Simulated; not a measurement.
# CH₆N₂Si: single points with varied inputs, part 2 of 2

Gaussian basis; the settings change from run to run. Earlier steps stand in the parts before.

### Step 7. wB97X-V/6-31G

This run has atoms shaken by 0.08 Å, high accuracy.

File in.yaml:

```yaml
crystal:
  periodic: [false, false, false]
  atoms:
    - {symbol: C, position_ang: [-1.742740, 0.882094, -0.287907]}
    - {symbol: N, position_ang: [-0.910466, 0.234869, -0.768430]}
    - {symbol: Si, position_ang: [0.255969, -0.690210, 0.163584]}
    - {symbol: N, position_ang: [2.002027, -0.317593, 0.064780]}
    - {symbol: H, position_ang: [-2.348920, 1.289051, -1.005741]}
    - {symbol: H, position_ang: [-2.178964, 0.772839, 0.640996]}
    - {symbol: H, position_ang: [0.003914, -0.591522, 1.685065]}
    - {symbol: H, position_ang: [0.018037, -1.982208, -0.318447]}
    - {symbol: H, position_ang: [2.616770, -0.542126, -0.614561]}
    - {symbol: H, position_ang: [2.327044, 0.538938, 0.394326]}
basis:
  gaussian: {orbitals: 6-31G}
hamiltonian: {xc: {name: wB97X-V}}
accuracy: high
output: {forces: true}
```

Run with:

```bash
$ dft run in.yaml --threads 2 --pin off --events-out ev --progress --plain --max-ram 4352MiB
```

Standard output:

```text
Functional definition: wB97X-V
  name "wB97X-V"
  cite "Mardirossian & Head-Gordon, Phys. Chem. Chem. Phys. 16, 9904 (2014) doi:10.1039/C3CP54374A"
  cite "Becke, J. Chem. Phys. 107, 8554 (1997) doi:10.1063/1.475007"
  cite "Vydrov & Van Voorhis, J. Chem. Phys. 133, 244103 (2010) doi:10.1063/1.3521275"
  parameter omega = 0.3/bohr
  parameter cx = 0.167
  parameter cx1 = 0.603
  parameter cx2 = 1.194
  parameter css0 = 0.556
  parameter css1 = -0.257
  parameter cos0 = 1.219
  parameter cos1 = -1.850
  parameter b = 6.0
  parameter c = 0.01
  exchange = spin_sum(e_x_unif_sr(omega)*poly(b97_u_x, 1 - cx, cx1, cx2)) + cx*exact_x_sr(omega) + exact_x_lr(omega)
  correlation = spin_sum(e_c_pw_same_spin*poly(b97_u_same, css0, css1))
      + integral(e_c_pw_opposite_spin*poly(b97_u_opposite, cos0, cos1)) + vv10(b, c)
1385 factors; integrals over basis functions are off by at most 3.9e-9 eV
357 factors; integrals over basis functions are off by at most 1.6e-9 eV
mean field evaluation 1: about -11979.3831 eV, gradient 5.2e1 eV
mean field evaluation 2: about -11980.1584 eV, gradient 4.9e1 eV
mean field evaluation 4: about -11984.8689 eV, gradient 2.0e0 eV
mean field evaluation 8: about -11985.0471 eV, gradient 7.4e-2 eV
mean field evaluation 16: about -11985.0471 eV, gradient 2.3e-5 eV
mean field -11985.04714157 eV, -440.4423586961 hartree, gradient 9.6e-8 eV, S^2 0.000000; 0 other end points of the search recorded, 0 dependent functions left out
the calculation of the forces begins
reference -11985.04714142 eV, -440.4423586903 hartree; 20, 20 occupied and 32, 32 virtual orbitals, 1385 factors
Total energy: -11985.04714142 eV, -440.4423586903 hartree
Atom 0 at    -1.742740     0.882094    -0.287907 Å, force    -8.447583     4.465687     2.035161 eV/Å
Atom 1 at    -0.910466     0.234869    -0.768430 Å, force    10.246920    -5.751879    -4.258961 eV/Å
Atom 2 at     0.255969    -0.690210     0.163584 Å, force     2.287414     0.075694     1.887446 eV/Å
Atom 3 at     2.002027    -0.317593     0.064780 Å, force    -3.278682     0.253980     1.431899 eV/Å
Atom 4 at    -2.348920     1.289051    -1.005741 Å, force    -2.394933     2.529358    -1.395108 eV/Å
Atom 5 at    -2.178964     0.772839     0.640996 Å, force    -0.451904     0.448770     3.139870 eV/Å
Atom 6 at     0.003914    -0.591522     1.685065 Å, force    -0.233659     0.157653    -0.583193 eV/Å
Atom 7 at     0.018037    -1.982208    -0.318447 Å, force    -0.064310    -2.108155    -0.602879 eV/Å
Atom 8 at     2.616770    -0.542126    -0.614561 Å, force     2.037750    -1.922295    -3.183001 eV/Å
Atom 9 at     2.327044     0.538938     0.394326 Å, force     0.298987     1.851187     1.528765 eV/Å
Dipole moment:     0.002897     0.221846     0.108498 e Å
```

It took 18 s on 2 threads of Intel Xeon Platinum 8488C, shared host; peak memory 0.35 GiB.

Largest force 12.499 eV/Å, dipole 1.19 D.

### Step 8. B2PLYP/pcseg-2

File in.yaml:

```yaml
crystal:
  periodic: [false, false, false]
  atoms:
    - {symbol: C, position_ang: [-1.766502, 0.839376, -0.369150]}
    - {symbol: N, position_ang: [-0.770791, 0.210531, -0.808936]}
    - {symbol: Si, position_ang: [0.311772, -0.704306, 0.217970]}
    - {symbol: N, position_ang: [1.948135, -0.229008, 0.101617]}
    - {symbol: H, position_ang: [-2.420559, 1.398324, -1.049941]}
    - {symbol: H, position_ang: [-2.051929, 0.878797, 0.696213]}
    - {symbol: H, position_ang: [-0.099747, -0.543700, 1.644387]}
    - {symbol: H, position_ang: [0.201475, -2.111126, -0.236020]}
    - {symbol: H, position_ang: [2.469744, -0.407542, -0.741292]}
    - {symbol: H, position_ang: [2.261402, 0.617454, 0.548153]}
basis:
  gaussian: {orbitals: pcseg-2}
hamiltonian: {xc: {name: B2PLYP}}
output: {forces: true}
```

Same command.

Standard output, cut to the lines that bear on the results:

```text
Functional definition: B2PLYP
  name "B2PLYP"
  cite "Grimme, J. Chem. Phys. 124, 034108 (2006) doi:10.1063/1.2148954"
  cite "Becke, Phys. Rev. A 38, 3098 (1988) doi:10.1103/PhysRevA.38.3098"
  cite "Lee, Yang & Parr, Phys. Rev. B 37, 785 (1988) doi:10.1103/PhysRevB.37.785"
[...]
1225 factors; integrals over basis functions are off by at most 1.2e-3 eV
[...]
mean field -11982.08313011 eV, -440.3334332838 hartree, gradient 5.3e-6 eV, S^2 0.000000; 0 other end points of the search recorded, 0 dependent functions left out
8 core orbitals not correlated: weight in the atoms' cores, before any rotation towards them, 1.000 or more for the frozen orbitals, at most 0.000 for the correlated occupied ones
reference -11982.08331810 eV, -440.3334401923 hartree; 12, 12 occupied and 188, 188 virtual orbitals, 1225 factors
second order -22.85818749 eV of doubles, -0.00000000 eV of singles
[...]
Atom 0 at    -1.766502     0.839376    -0.369150 Å, force    -0.494908     0.318729     0.134027 eV/Å
Atom 1 at    -0.770791     0.210531    -0.808936 Å, force     0.292369    -0.174554    -0.142119 eV/Å
Atom 2 at     0.311772    -0.704306     0.217970 Å, force    -0.063639    -0.264191     0.135116 eV/Å
Atom 3 at     1.948135    -0.229008     0.101617 Å, force     0.092810     0.074372    -0.033376 eV/Å
Atom 4 at    -2.420559     1.398324    -1.049941 Å, force     0.092659    -0.084534     0.129019 eV/Å
Atom 5 at    -2.051929     0.878797     0.696213 Å, force     0.029784     0.003054    -0.144264 eV/Å
Atom 6 at    -0.099747    -0.543700     1.644387 Å, force     0.040141    -0.007058    -0.171066 eV/Å
Atom 7 at     0.201475    -2.111126    -0.236020 Å, force     0.011203     0.169442     0.062681 eV/Å
Atom 8 at     2.469744    -0.407542    -0.741292 Å, force    -0.013095     0.027125     0.067695 eV/Å
Atom 9 at     2.261402     0.617454     0.548153 Å, force     0.012675    -0.062385    -0.037712 eV/Å
Dipole moment:     0.000216     0.261635     0.109085 e Å
```

Run time: 13 s. Hardware: 2 threads of Intel Xeon Platinum 8488C, shared host; peak memory 0.65 GiB.

Largest force 0.604 eV/Å, dipole 1.36 D.

### Step 9. r2SCAN/def2-SVPD

Options: rVV10 dispersion, high accuracy.

Changes to in.yaml since step 8:

```diff
@@ -14,4 +14,5 @@
 basis:
-  gaussian: {orbitals: pcseg-2}
-hamiltonian: {xc: {name: B2PLYP}}
+  gaussian: {orbitals: def2-SVPD}
+hamiltonian: {xc: {name: r2SCAN}, dispersion: rvv10}
+accuracy: high
 output: {forces: true}
```

Launched as before.

Standard output, cut to the lines that bear on the results:

```text
Functional definition: r2SCAN+rVV10
  name "r2SCAN+rVV10"
  cite "Furness, Kaplan, Ning, Perdew & Sun, J. Phys. Chem. Lett. 11, 8208 (2020) doi:10.1021/acs.jpclett.0c02405"
  cite "Furness, Kaplan, Ning, Perdew & Sun, J. Phys. Chem. Lett. 11, 9248 (2020) doi:10.1021/acs.jpclett.0c03077"
  cite "Vydrov & Van Voorhis, J. Chem. Phys. 133, 244103 (2010) doi:10.1063/1.3521275"
  cite "Sabatini, Gorni & de Gironcoli, Phys. Rev. B 87, 041108(R) (2013) doi:10.1103/PhysRevB.87.041108"
  cite "Ning et al., Phys. Rev. B 106, 075422 (2022) doi:10.1103/PhysRevB.106.075422"
  parent "r2scan"
[...]
2738 factors; integrals over basis functions are off by at most 3.5e-9 eV
[...]
mean field -11982.68017479 eV, -440.3553742710 hartree, gradient 1.5e-8 eV, S^2 0.000000; 0 other end points of the search recorded, 0 dependent functions left out
[...]
Atom 0 at    -1.766502     0.839376    -0.369150 Å, force    -0.368244     0.247014     0.028482 eV/Å
Atom 1 at    -0.770791     0.210531    -0.808936 Å, force     0.320933    -0.160815    -0.411645 eV/Å
Atom 2 at     0.311772    -0.704306     0.217970 Å, force    -0.170337    -0.342075     0.215086 eV/Å
Atom 3 at     1.948135    -0.229008     0.101617 Å, force     0.237523    -0.015128     0.045894 eV/Å
Atom 4 at    -2.420559     1.398324    -1.049941 Å, force    -0.197398     0.168404    -0.176279 eV/Å
Atom 5 at    -2.051929     0.878797     0.696213 Å, force    -0.091151     0.011745     0.328616 eV/Å
Atom 6 at    -0.099747    -0.543700     1.644387 Å, force    -0.034009     0.014152     0.106326 eV/Å
Atom 7 at     0.201475    -2.111126    -0.236020 Å, force    -0.011305    -0.112930    -0.037751 eV/Å
Atom 8 at     2.469744    -0.407542    -0.741292 Å, force     0.183859    -0.041926    -0.218181 eV/Å
Atom 9 at     2.261402     0.617454     0.548153 Å, force     0.130131     0.231559     0.119453 eV/Å
Dipole moment:     0.021072     0.255971     0.096544 e Å
```

It took 20 s on 2 threads of Intel Xeon Platinum 8488C, shared host; peak memory 0.55 GiB.

Largest force 0.546 eV/Å, dipole 1.32 D.

### Step 10. PBEsol/def2-SVPD

Options: coordinates scaled by 1.05, D4 dispersion, relativity set to none, high accuracy.

File in.yaml:

```yaml
crystal:
  periodic: [false, false, false]
  atoms:
    - {symbol: C, position_ang: [-1.854827, 0.881345, -0.387608]}
    - {symbol: N, position_ang: [-0.809330, 0.221057, -0.849383]}
    - {symbol: Si, position_ang: [0.327360, -0.739521, 0.228869]}
    - {symbol: N, position_ang: [2.045542, -0.240459, 0.106697]}
    - {symbol: H, position_ang: [-2.541587, 1.468240, -1.102438]}
    - {symbol: H, position_ang: [-2.154525, 0.922736, 0.731024]}
    - {symbol: H, position_ang: [-0.104734, -0.570885, 1.726607]}
    - {symbol: H, position_ang: [0.211548, -2.216682, -0.247821]}
    - {symbol: H, position_ang: [2.593231, -0.427919, -0.778356]}
    - {symbol: H, position_ang: [2.374472, 0.648327, 0.575560]}
basis:
  gaussian: {orbitals: def2-SVPD}
hamiltonian: {xc: {name: PBEsol}, dispersion: d4, pseudopotentials: {relativity: none}}
accuracy: high
output: {forces: true}
```

Same command.

Standard output, cut to the lines that bear on the results:

```text
Functional definition: PBEsol
  name "PBEsol"
  cite "Perdew et al., Phys. Rev. Lett. 100, 136406 (2008) doi:10.1103/PhysRevLett.100.136406"
  cite "Perdew, Burke & Ernzerhof, Phys. Rev. Lett. 77, 3865 (1996) doi:10.1103/PhysRevLett.77.3865"
  parent pbesol
[...]
2749 factors; integrals over basis functions are off by at most 3.9e-9 eV
[...]
mean field -11947.14189200 eV, -439.0493664675 hartree, gradient 2.6e-8 eV, S^2 0.000000; 0 other end points of the search recorded, 0 dependent functions left out
[...]
reference -11947.14189669 eV, -439.0493666397 hartree; 20, 20 occupied and 112, 112 virtual orbitals, 2749 factors
Total energy: -11947.20040262 eV, -439.0515166931 hartree
Atom 0 at    -1.854827     0.881345    -0.387608 Å, force     1.561231    -1.009279    -0.515433 eV/Å
Atom 1 at    -0.809330     0.221057    -0.849383 Å, force    -1.692034     0.955789     1.462825 eV/Å
Atom 2 at     0.327360    -0.739521     0.228869 Å, force     0.196092     0.389535    -0.134271 eV/Å
Atom 3 at     2.045542    -0.240459     0.106697 Å, force    -0.205361     0.374406    -0.360431 eV/Å
Atom 4 at    -2.541587     1.468240    -1.102438 Å, force     0.714268    -0.583352     0.593507 eV/Å
Atom 5 at    -2.154525     0.922736     0.731024 Å, force     0.291970    -0.062965    -0.960133 eV/Å
Atom 6 at    -0.104734    -0.570885     1.726607 Å, force     0.271359    -0.076096    -0.771649 eV/Å
Atom 7 at     0.211548    -2.216682    -0.247821 Å, force     0.095937     0.849741     0.215713 eV/Å
Atom 8 at     2.593231    -0.427919    -0.778356 Å, force    -0.753742     0.273218     1.111299 eV/Å
Atom 9 at     2.374472     0.648327     0.575560 Å, force    -0.479721    -1.110998    -0.641427 eV/Å
Dipole moment:     0.015629     0.229237     0.112888 e Å
```

Wall time 7 s (2 threads of Intel Xeon Platinum 8488C, shared host); peak memory 0.46 GiB.

Largest force 2.432 eV/Å, dipole 1.23 D.

### Step 11. The runs in one table

```csv
level,charge,multiplicity,geometry,functions,energy (eV),time
BHLYP/def2-SVP,0,1,relaxed,90,-11984.817,0.95 s
BLYP/6-31++G**,0,1,scaled,116,-11990.688,5.5 s
wB97M-V/x2c-TZVPPall,0,1,scaled,219,-12007.797,4.1 s
PBE0-DH/def2-mTZVP,-1,2,relaxed,97,-11983.371,8 s
wB97/cc-pVDZ,0,1,relaxed,90,-11991.476,3.1 s
wB97X-V/6-31G,0,1,shaken,52,-11985.047,18 s
B2PLYP/pcseg-2,0,1,relaxed,208,-11988.255,13 s
r2SCAN/def2-SVPD,0,1,relaxed,132,-11982.680,20 s
PBEsol/def2-SVPD,0,1,scaled,132,-11947.200,7 s
```

### Step 12. Summary of results

What follows sums up all 2 parts.

```
                                         quantity                   value
                                             runs                       9
                                         quickest  BHLYP/def2-SVP, 0.95 s
                                          slowest  r2SCAN/def2-SVPD, 20 s
spread of total energies, same state and geometry                  8.8 eV
                  dipole, same state and geometry          1.32 to 1.36 D
```

What this shows: r2SCAN/def2-SVPD took 21 times as long as BHLYP/def2-SVP. The jobs differ in tasks and options as well as level. Total energies at one charge and spin differ by 9 eV between levels, so only differences within one level mean anything. At the PBE0-D4/def2-TZVP geometry and in the same state, runs without warnings or point charges leave forces up to 0.77 eV/Å (wB97/cc-pVDZ), against 12.5 eV/Å where the atoms were moved. At that geometry and state the dipole changes by 3 % between the lowest and highest value.
